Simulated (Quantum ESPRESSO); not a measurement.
Write the native input for Quantum ESPRESSO 7.5 that does the following.

```yaml
Task: band structure
Functional: r2SCAN
Potentials_or_basis: SG15 PBE 1.2
Cutoff: 952 eV
Density_cutoff: 3810 eV
k_mesh: 4 × 4 × 4
Occupations: fermi-dirac, width 0.05 eV
Spin: no spin polarisation
Symmetry: off
Mixing_beta: 0.5
Most_SCF_iterations: 120
SCF_threshold: 1e-08 Ry
```

Crystal: LaGe3Ir.

```
Ir La Ge
1.0
    -2.22362    2.22362    5.05176
     2.22362   -2.22362    5.05176
     2.22362    2.22362   -5.05176
Ir La Ge
1 1 3
Direct
  0.23877 0.23877 0.00000
  0.57853 0.57853 0.00000
  0.00049 0.00049 0.00000
  0.84263 0.34263 0.50000
  0.34263 0.84263 0.50000
```

The cell is a database's computed one.

These files were run (other wordings do the same):

pw.in

```
&CONTROL
  calculation = 'scf'
  prefix = 'pwscf'
  outdir = './tmp'
  pseudo_dir = './pseudo'
  tprnfor = .true.
  tstress = .true.
  disk_io = 'low'
/
&SYSTEM
  ibrav = 0
  celldm(1) = 8
  nat = 5
  ntyp = 3
  ecutwfc = 70
  nbnd = 46
  input_dft = 'r2scan'
  occupations = 'smearing'
  smearing = 'fd'
  degauss = 0.00367493
  nosym = .true.
/
&ELECTRONS
  conv_thr = 1d-08
  electron_maxstep = 120
  mixing_beta = 0.5
/
ATOMIC_SPECIES
Ir   192.2170 Ir_ONCV_PBE-1.2.upf
La   138.9055 La_ONCV_PBE-1.2.upf
Ge    72.6300 Ge_ONCV_PBE-1.2.upf
CELL_PARAMETERS alat
 -0.5252533112456   0.5252533112456   1.1933060744149
  0.5252533112456  -0.5252533112456   1.1933060744149
  0.5252533112456   0.5252533112456  -1.1933060744149
ATOMIC_POSITIONS crystal
Ir     0.2387701500    0.2387701500    0.0000000000
La     0.5785260100    0.5785260100    0.0000000000
Ge     0.0004854700    0.0004854700    0.0000000000
Ge     0.8426279300    0.3426279300    0.5000000000
Ge     0.3426279300    0.8426279300    0.5000000000
K_POINTS automatic
4 4 4 0 0 0
```

bands.in

```
&CONTROL
  calculation = 'bands'
  prefix = 'pwscf'
  outdir = './tmp'
  pseudo_dir = './pseudo'
  disk_io = 'low'
  verbosity = 'high'
/
&SYSTEM
  ibrav = 0
  celldm(1) = 8
  nat = 5
  ntyp = 3
  ecutwfc = 70
  nbnd = 46
  input_dft = 'r2scan'
  occupations = 'smearing'
  smearing = 'fd'
  degauss = 0.00367493
  nosym = .true.
/
&ELECTRONS
  conv_thr = 1d-08
  electron_maxstep = 120
  mixing_beta = 0.5
  diago_full_acc = .true.
  startingwfc = 'random'
/
ATOMIC_SPECIES
Ir   192.2170 Ir_ONCV_PBE-1.2.upf
La   138.9055 La_ONCV_PBE-1.2.upf
Ge    72.6300 Ge_ONCV_PBE-1.2.upf
CELL_PARAMETERS alat
 -0.5252533112456   0.5252533112456   1.1933060744149
  0.5252533112456  -0.5252533112456   1.1933060744149
  0.5252533112456   0.5252533112456  -1.1933060744149
ATOMIC_POSITIONS crystal
Ir     0.2387701500    0.2387701500    0.0000000000
La     0.5785260100    0.5785260100    0.0000000000
Ge     0.0004854700    0.0004854700    0.0000000000
Ge     0.8426279300    0.3426279300    0.5000000000
Ge     0.3426279300    0.8426279300    0.5000000000
K_POINTS crystal
60
 0.0000000000  0.0000000000  0.0000000000 1
 0.0625000000 -0.0625000000  0.0000000000 1
 0.1250000000 -0.1250000000  0.0000000000 1
 0.1875000000 -0.1875000000  0.0000000000 1
 0.2500000000 -0.2500000000  0.0000000000 1
 0.3125000000 -0.3125000000  0.0000000000 1
 0.3750000000 -0.3750000000  0.0000000000 1
 0.4375000000 -0.4375000000  0.0000000000 1
 0.5000000000 -0.5000000000  0.0000000000 1
 0.5000000000 -0.5000000000  0.0968732565 1
 0.4596873257 -0.4596873257  0.1371859309 1
 0.4193746513 -0.4193746513  0.1774986052 1
 0.3790619770 -0.3790619770  0.2178112796 1
 0.3387493026 -0.3387493026  0.2581239539 1
 0.2984366283 -0.2984366283  0.2984366283 1
 0.2611320497 -0.2611320497  0.2611320497 1
 0.2238274712 -0.2238274712  0.2238274712 1
 0.1865228927 -0.1865228927  0.1865228927 1
 0.1492183141 -0.1492183141  0.1492183141 1
 0.1119137356 -0.1119137356  0.1119137356 1
 0.0746091571 -0.0746091571  0.0746091571 1
 0.0373045785 -0.0373045785  0.0373045785 1
 0.0000000000  0.0000000000  0.0000000000 1
 0.1000000000  0.1000000000 -0.1000000000 1
 0.2000000000  0.2000000000 -0.2000000000 1
 0.3000000000  0.3000000000 -0.3000000000 1
 0.4000000000  0.4000000000 -0.4000000000 1
 0.5000000000  0.5000000000 -0.5000000000 1
 0.5403126743  0.4596873257 -0.4596873257 1
 0.5806253487  0.4193746513 -0.4193746513 1
 0.6209380230  0.3790619770 -0.3790619770 1
 0.6612506974  0.3387493026 -0.3387493026 1
 0.7015633717  0.2984366283 -0.2984366283 1
 0.6343755812  0.1989577522 -0.1989577522 1
 0.5671877906  0.0994788761 -0.0994788761 1
 0.5000000000  0.0000000000  0.0000000000 1
 0.5357142857 -0.0357142857 -0.0357142857 1
 0.5714285714 -0.0714285714 -0.0714285714 1
 0.6071428571 -0.1071428571 -0.1071428571 1
 0.6428571429 -0.1428571429 -0.1428571429 1
 0.6785714286 -0.1785714286 -0.1785714286 1
 0.7142857143 -0.2142857143 -0.2142857143 1
 0.7500000000 -0.2500000000 -0.2500000000 1
 0.8010422478 -0.1343755812 -0.3333333333 1
 0.8520844956 -0.0187511623 -0.4166666667 1
 0.9031267435  0.0968732565 -0.5000000000 1
 0.8628140691  0.1371859309 -0.5000000000 1
 0.8225013948  0.1774986052 -0.5000000000 1
 0.7821887204  0.2178112796 -0.5000000000 1
 0.7418760461  0.2581239539 -0.5000000000 1
 0.7015633717  0.2984366283 -0.5000000000 1
 0.6612506974  0.3387493026 -0.5000000000 1
 0.6209380230  0.3790619770 -0.5000000000 1
 0.5806253487  0.4193746513 -0.5000000000 1
 0.5403126743  0.4596873257 -0.5000000000 1
 0.5000000000  0.5000000000 -0.5000000000 1
 0.5000000000 -0.5000000000  0.0000000000 1
 0.5833333333 -0.4166666667 -0.0833333333 1
 0.6666666667 -0.3333333333 -0.1666666667 1
 0.7500000000 -0.2500000000 -0.2500000000 1
```

Potentials or basis: SG15 PBE 1.2.

The run is started by

```bash
$ OMP_NUM_THREADS=1 mpirun -n 4 pw.x -nk 2 -in pw.in > pw.out
$ OMP_NUM_THREADS=1 mpirun -n 4 pw.x -nk 4 -in bands.in > bands.out
```

Results of the run:

```yaml
Pressure: -1.6 GPa
Largest_force: 0.309 eV/Å
Band_gap_on_the_k_mesh: none (metal or under the smearing width)
```

Caveat: the k mesh is coarse (spacing up to 0.50 Å⁻¹), so the values aren't converged; the potentials were made for another functional, which shifts forces and pressure; some levels on the path didn't converge; spin-orbit coupling is left out, which moves the levels of the heavy elements.

Run time: 21 min on 4 MPI ranks on Intel(R) Xeon(R) Platinum 8259CL CPU @ 2.50GHz (Skylake/Cascade Lake) (shared host), peak memory 0.64 GiB a rank.
